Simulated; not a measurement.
# TePb: single points about a listed cell

Aim: see how energy, forces, stress and gap of TePb answer to moves of single atoms, random distortions, further strains and shifts, swapped elements, distortions that keep the symmetry. Nothing is relaxed unless a step says so.

Method: DFT PBE, scalar-relativistic, plane waves, PAW.

### Step 1. The starting structure

The structure is cubic, space group Pm-3m (No. 221). Conventional cell: a = 4.002 Å, b = 4.002 Å, c = 4.002 Å, α = 90.00°, β = 90.00°, γ = 90.00°. Te (site symmetry m-3m) is surrounded by 8 Pb at 3.47 Å. Pb (site symmetry m-3m) has 8 Te at 3.47 Å as nearest neighbours.

As a file:

```
Te Pb
1.0
     4.00229    0.00000    0.00000
     0.00000    4.00229    0.00000
     0.00000    0.00000    4.00229
Te Pb
1 1
Direct
  0.50000 0.50000 0.50000
  0.00000 0.00000 0.00000
```

The structure comes from the Materials Project (structure only).

### Step 2. A distortion that keeps the symmetry

The change: strain xx, yy, zz, yz, xz, xy = +1.9, +1.9, +1.9, +0.0, +0.0, +0.0 %.

File input.yaml:

```yaml
crystal:
  lattice:
    - [4.0779702472, 0.0, 0.0]
    - [0.0, 4.0779702472, 0.0]
    - [0.0, 0.0, 4.0779702472]
  atoms:
    - { symbol: Te, position: [0.5, 0.5, 0.5] }
    - { symbol: Pb, position: [0.0, 0.0, 0.0] }
basis:
  ecutwfc: 420
kpoints:
  mp_grid: { grid: [10, 10, 10] }
hamiltonian:
  xc: pbe
scf:
  occupations: { method: gaussian, width: 0.1 }
output:
  forces: true
  stress: true
  eigenvalues: true
```

The run is started by

```console
> dft run input.yaml --threads 1 --pin off --max-ram 1331MiB --backend cpu --events-out ev --progress --plain --runs-dir out
```

Standard output, shortened:

```text
Warning: RAYON_NUM_THREADS=1 ignored (pool sized by the plan → 1); use --threads N
[...]
Pseudopotentials: kind: paw
Pseudopotential: Te, paw, valence charge 16, recommended cutoff 420 eV (normal), Te.paw
Pseudopotential: Pb, paw, valence charge 14, recommended cutoff 420 eV (normal), Pb.paw
Functional definition: PBE
[...]
Crystal: 2 atoms, lattice volume = 67.816 Å³
Basis set: ecut = 420 eV, 1357 PW (Γ), exchange–correlation on 60×60×60 points (8 copies of the dense FFT grid, shifted against one another)
Bands: 19, of which v1, the nominal top of the filled ones, is band 15 counted from 1 (14 counted from 0)
Symmetry: 48 space group operations
Space group: Pm-3m (ITA 221), of the structure as read, at distance tolerance 4.1e-5 Å
k-points: 56 of 1000
[...]
SCF iter   1: F=—  HF=-18886.705392 eV  |F-HF|=—  |Δ(HF+E_count)|=         —  Δρ=1.10e-3  dr2=1.59e-3  ethr=1.77e-3  ⟨swp⟩=6.4  Hψ=5500  notcnv=0
[...]
SCF iter   7: F=-18886.704163 eV  HF=-18886.704163 eV  |F-HF|=1.02e-8  |Δ(HF+E_count)|=   9.02e-8  Δρ=3.36e-6  dr2=9.83e-9  ethr=3.33e-10  ⟨swp⟩=4.8  Hψ=3660  notcnv=0
[...]
SCF converged after 7 iterations
Free energy (F): -18886.704163 eV
[...]
E sigma→0 (E₀):  -18886.700992 eV
Entropy (-TS):   -0.006343 eV (-3.171 meV/atom)
Fermi energy:    8.743361 eV
[...]
--- Forces (eV/Å), atoms counted from 1 ---
  atom   1  Te     0.00000000     0.00000000     0.00000000
  atom   2  Pb    -0.00000000    -0.00000000    -0.00000000
[...]
--- Stress (GPa, compression-positive) ---
       -2.187054       0.000000       0.000000
        0.000000      -2.187054       0.000000
        0.000000       0.000000      -2.187054
  P = ⅓ Tr σ = -2.1871 GPa (-21.871 kbar)
--- Band table (eV; the first three rows and the last of 56) ---
  k-point 0: bands = ["-27.4152", "-27.4152", "-27.4137", "-27.4137", "-27.4137", "-8.3500", "-8.3500", "-8.2811", "-8.2811", "-8.2811", "-2.9913", "1.8945", "7.3755", "7.3755", "7.3755", "12.9296", "12.9296", "13.7112", "13.7112"]
[...]
```

Run time: 7.3 s. Hardware: 1 thread of an Arm CPU, shared host; peak memory 0.36 GiB.

### Step 3. A change within a subgroup

What differs from the listed cell: strain xx, yy, zz, yz, xz, xy = -4.9, -4.9, -1.8, -2.8, +2.8, -6.0 %; atoms moved by 0.15 Å root mean square, at most 0.15 Å.

File input.yaml:

```yaml
crystal:
  lattice:
    - [3.8057346854, -0.24013722, 0.1122641504]
    - [-0.24013722, 3.8057346854, -0.1122641504]
    - [0.1122641504, -0.1122641504, 3.9302858569]
  atoms:
    - { symbol: Te, position: [0.4750860507, 0.5249139493, 0.4872237098] }
    - { symbol: Pb, position: [0.0249139493, -0.0249139493, 0.0127762902] }
basis:
  ecutwfc: 420
kpoints:
  mp_grid: { grid: [10, 10, 10] }
hamiltonian:
  xc: pbe
scf:
  occupations: { method: gaussian, width: 0.1 }
output:
  forces: true
  stress: true
  eigenvalues: true
```

The run is started by

```console
> dft run input.yaml --threads 1 --pin off --max-ram 1331MiB --backend cpu --events-out ev --progress --plain --runs-dir out
```

Standard output, shortened:

```text
Warning: RAYON_NUM_THREADS=1 ignored (pool sized by the plan → 1); use --threads N
[...]
[... 4 set-up lines as earlier in the session ...]
[...]
Crystal: 2 atoms, lattice volume = 56.608 Å³
Basis set: ecut = 420 eV, 1119 PW (Γ), exchange–correlation on 54×54×54 points (8 copies of the dense FFT grid, shifted against one another)
Bands: 19, of which v1, the nominal top of the filled ones, is band 15 counted from 1 (14 counted from 0)
Symmetry: 2 space group operations
Space group: Cm (ITA 8), of the structure as read, at distance tolerance 3.8e-5 Å
k-points: 282 of 1000 (time reversal used)
[...]
SCF iter   1: F=—  HF=-18886.545724 eV  |F-HF|=—  |Δ(HF+E_count)|=         —  Δρ=1.52e-3  dr2=1.21e-3  ethr=1.77e-3  ⟨swp⟩=5.9  Hψ=26994  notcnv=0
[...]
SCF iter   6: F=-18886.544155 eV  HF=-18886.544155 eV  |F-HF|=2.52e-8  |Δ(HF+E_count)|=   6.80e-8  Δρ=7.99e-6  dr2=6.31e-8  ethr=3.33e-10  ⟨swp⟩=4.9  Hψ=27605  notcnv=0
[...]
SCF converged after 6 iterations
Free energy (F): -18886.544155 eV
[...]
E sigma→0 (E₀):  -18886.540783 eV
Entropy (-TS):   -0.006744 eV (-3.372 meV/atom)
Fermi energy:    11.445450 eV
[...]
--- Forces (eV/Å), atoms counted from 1 ---
  atom   1  Te     0.03960444    -0.03960444     0.07242985
  atom   2  Pb    -0.03960292     0.03960292    -0.07244095
[...]
--- Stress (GPa, compression-positive) ---
        8.068592       1.184901      -0.278099
        1.184901       8.068592       0.278099
       -0.278099       0.278099       7.224002
  P = ⅓ Tr σ = 7.7871 GPa (77.871 kbar)
--- Band table (eV; the first three rows and the last of 282) ---
  k-point 0: bands = ["-25.0477", "-25.0466", "-25.0248", "-25.0162", "-25.0059", "-5.5799", "-5.5630", "-5.4624", "-5.4590", "-5.4533", "-1.5962", "5.3289", "9.1989", "9.4290", "10.4603", "15.0897", "15.2499", "16.7732", "17.8674"]
[...]
```

It took 36 s on 1 thread of an Arm CPU, shared host; peak memory 0.56 GiB.

### Step 4. A distortion of lower symmetry

What differs from the listed cell: strain xx, yy, zz, yz, xz, xy = +1.9, +1.9, +7.9, +0.0, +0.0, +0.0 %.

File input.yaml:

```yaml
crystal:
  lattice:
    - [4.0792109561, 0.0, 0.0]
    - [0.0, 4.0792109561, 0.0]
    - [0.0, 0.0, 4.3193481761]
  atoms:
    - { symbol: Te, position: [0.5, 0.5, 0.5] }
    - { symbol: Pb, position: [0.0, 0.0, 0.0] }
basis:
  ecutwfc: 420
kpoints:
  mp_grid: { grid: [10, 10, 8] }
hamiltonian:
  xc: pbe
scf:
  occupations: { method: gaussian, width: 0.1 }
output:
  forces: true
  stress: true
  eigenvalues: true
  populations: true
```

The run is started by

```console
> dft run input.yaml --threads 1 --pin off --max-ram 1331MiB --backend cpu --events-out ev --progress --plain --runs-dir out
```

Standard output, shortened:

```text
Warning: RAYON_NUM_THREADS=1 ignored (pool sized by the plan → 1); use --threads N
[...]
[... 4 set-up lines as earlier in the session ...]
[...]
Crystal: 2 atoms, lattice volume = 71.874 Å³
Basis set: ecut = 420 eV, 1399 PW (Γ), exchange–correlation on 60×60×60 points (8 copies of the dense FFT grid, shifted against one another)
Bands: 19, of which v1, the nominal top of the filled ones, is band 15 counted from 1 (14 counted from 0)
Symmetry: 16 space group operations
Space group: P4/mmm (ITA 123), of the structure as read, at distance tolerance 4.2e-5 Å
k-points: 105 of 800
[...]
SCF iter   1: F=—  HF=-18886.617607 eV  |F-HF|=—  |Δ(HF+E_count)|=         —  Δρ=9.21e-4  dr2=6.83e-4  ethr=1.77e-3  ⟨swp⟩=6.3  Hψ=10237  notcnv=0
[...]
SCF converged after 7 iterations
Free energy (F): -18886.616703 eV
[...]
E sigma→0 (E₀):  -18886.614114 eV
Entropy (-TS):   -0.005178 eV (-2.589 meV/atom)
Fermi energy:    8.049003 eV
[...]
--- Forces (eV/Å), atoms counted from 1 ---
  atom   1  Te     0.00000000     0.00000000     0.00000000
  atom   2  Pb    -0.00000000     0.00000000     0.00000000
[...]
--- Stress (GPa, compression-positive) ---
       -3.245104       0.000000       0.000000
        0.000000      -3.245104       0.000000
        0.000000       0.000000      -4.751041
  P = ⅓ Tr σ = -3.7471 GPa (-37.471 kbar)
--- Band table (eV; the first three rows and the last of 105) ---
  k-point 0: bands = ["-28.1129", "-28.1113", "-28.1036", "-28.1036", "-28.1021", "-9.1828", "-9.1689", "-9.1179", "-9.1179", "-9.1137", "-3.4388", "0.9285", "6.2904", "6.9477", "6.9477", "12.0922", "12.4256", "12.4671", "12.6395"]
[...]
--- Löwdin populations: 2 sites ---
  site symbol       q [e]
     0     Te     16.2321
     1     Pb     13.7121
  spilling = 0.001860 (of n_electrons = 30.000000)
```

Run time: 12 s. Hardware: 1 thread of an Arm CPU, shared host; peak memory 0.39 GiB.

By site:

```
atom  Löwdin electrons
 Te1             16.23
 Pb2             13.71
```

### Step 5. Substitution of an element, cell strained: Te → O, first probe

Against the listed cell: O takes all sites of Te, and lengths are scaled by 0.848 as a first guess of the size; strain xx, yy, zz, yz, xz, xy = -2.7, -2.7, -2.7, +0.0, +0.0, +0.0 %.

File input.yaml:

```yaml
crystal:
  lattice:
    - [3.303289492, 0.0, 0.0]
    - [0.0, 3.303289492, 0.0]
    - [0.0, 0.0, 3.303289492]
  atoms:
    - { symbol: O, position: [0.5, 0.5, 0.5] }
    - { symbol: Pb, position: [0.0, 0.0, 0.0] }
basis:
  ecutwfc: 420
kpoints:
  mp_grid: { grid: [6, 6, 6] }
hamiltonian:
  xc: pbe
scf:
  occupations: { method: gaussian, width: 0.1 }
output:
  forces: true
  stress: true
  eigenvalues: true
```

The run is started by

```console
> dft run input.yaml --threads 1 --pin off --max-ram 1331MiB --backend cpu --events-out ev --progress --plain --runs-dir out
```

Standard output, shortened:

```text
Warning: RAYON_NUM_THREADS=1 ignored (pool sized by the plan → 1); use --threads N
[...]
[... 1 set-up line as earlier in the session ...]
Pseudopotential: O, paw, valence charge 6, recommended cutoff 420 eV (normal), O.paw
[... 2 set-up lines as earlier in the session ...]
[...]
Crystal: 2 atoms, lattice volume = 36.045 Å³
Basis set: ecut = 420 eV, 739 PW (Γ), exchange–correlation on 48×48×48 points (8 copies of the dense FFT grid, shifted against one another)
Bands: 14, of which v1, the nominal top of the filled ones, is band 10 counted from 1 (9 counted from 0)
[... 1 set-up line as earlier in the session ...]
Space group: Pm-3m (ITA 221), of the structure as read, at distance tolerance 3.3e-5 Å
k-points: 20 of 216
[...]
SCF iter   1: F=—  HF=-12472.501719 eV  |F-HF|=—  |Δ(HF+E_count)|=         —  Δρ=2.96e-3  dr2=3.94e-3  ethr=1.77e-3  ⟨swp⟩=5.5  Hψ=1545  notcnv=0
[...]
SCF iter   6: F=-12472.500624 eV  HF=-12472.500624 eV  |F-HF|=4.67e-9  |Δ(HF+E_count)|=   3.10e-8  Δρ=4.53e-6  dr2=6.39e-9  ethr=5.00e-10  ⟨swp⟩=5.0  Hψ=1171  notcnv=0
[...]
SCF converged after 6 iterations
Free energy (F): -12472.500624 eV
[...]
E sigma→0 (E₀):  -12472.500604 eV
Entropy (-TS):   -0.000040 eV (-0.020 meV/atom)
Fermi energy:    9.581729 eV
[...]
--- Forces (eV/Å), atoms counted from 1 ---
  atom   1  O      0.00000000    -0.00000000    -0.00000000
  atom   2  Pb    -0.00000000     0.00000000     0.00000000
[...]
--- Stress (GPa, compression-positive) ---
       -6.293986       0.000000       0.000000
        0.000000      -6.293986       0.000000
        0.000000      -0.000000      -6.293986
  P = ⅓ Tr σ = -6.2940 GPa (-62.940 kbar)
--- Band table (eV; the first three rows and the last of 20) ---
  k-point 0: bands = ["-7.1422", "-7.1422", "-6.9416", "-6.6310", "-6.6310", "-6.6310", "1.2816", "8.1949", "8.1949", "8.1949", "17.3642", "17.3642", "17.3642", "18.9963"]
[...]
```

Wall time 0.9 s (1 thread of an Arm CPU, shared host); peak memory 0.27 GiB.

(Part 1 of 2 ends here.)
